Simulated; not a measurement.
The system is MoPd.

```
CELL_PARAMETERS angstrom
1.38767 0.80117 4.64477
-1.38767 0.80117 4.64477
0.00000 -1.60234 4.64477
ATOMIC_POSITIONS crystal
Pd 0.50000 0.50000 0.50000
Mo 0.00000 0.00000 0.00000
```

The cell comes from a database or a generator and needn't be the stable form of this composition.

| Item | Value |
| --- | --- |
| Program | unnamed code |
| Task | relaxation of cell and atoms |
| Functional | HSE03 |
| Potentials or basis | built-in PAW |
| Cutoff | 420 eV (not typed: the program's choice for these potentials) |
| k mesh | 6 × 6 × 6 |
| Occupations | fermi-dirac, width 0.05 eV |
| Spin | no spin polarisation |

At the start: volume 15.49 Å³/atom.

Question: How do energy, volume and symmetry change on relaxing?

Answer: It ends after 5 steps and the volume is 14.90 Å³/atom (-3.8 %); space group R-3m (No. 166, to 0.05 Å).

Step by step:
| step | energy change (eV) | largest force (eV/Å) | volume (Å³) |
| --- | --- | --- | --- |
| 1 | 0.0000 | 0.0000 | 30.98 |
| 2 | -0.0359 | 0.0000 | 29.93 |
| 3 | -0.0365 | 0.0000 | 29.80 |
| 4 | -0.0365 | 0.0000 | 29.80 |
| 5 | -0.0353 | 0.0000 | 29.80 |

Final structure:
```
CELL_PARAMETERS angstrom
1.36493 0.78804 4.61744
-1.36493 0.78804 4.61744
0.00000 -1.57609 4.61744
ATOMIC_POSITIONS crystal
Pd 0.50000 0.50000 0.50000
Mo 0.00000 0.00000 0.00000
```

Caveat: the k mesh is coarse (spacing up to 0.44 Å⁻¹), so the values aren't converged, least of all with exact exchange; the plane-wave basis is chosen anew once the cell has moved, so the energies of steps on either side of that aren't comparable; the PAW data sets come from PBE, with cores solved anew for the run's functional, which leaves a small shift of forces and pressure.

The HSE03 cell relaxation behind this (2 atoms in its input) took 82 s of wall time on one NVIDIA H100 GPU, with 2 threads of AMD EPYC 7R13 (Zen 3). The host was shared, so the time is rough. The program was a development build.
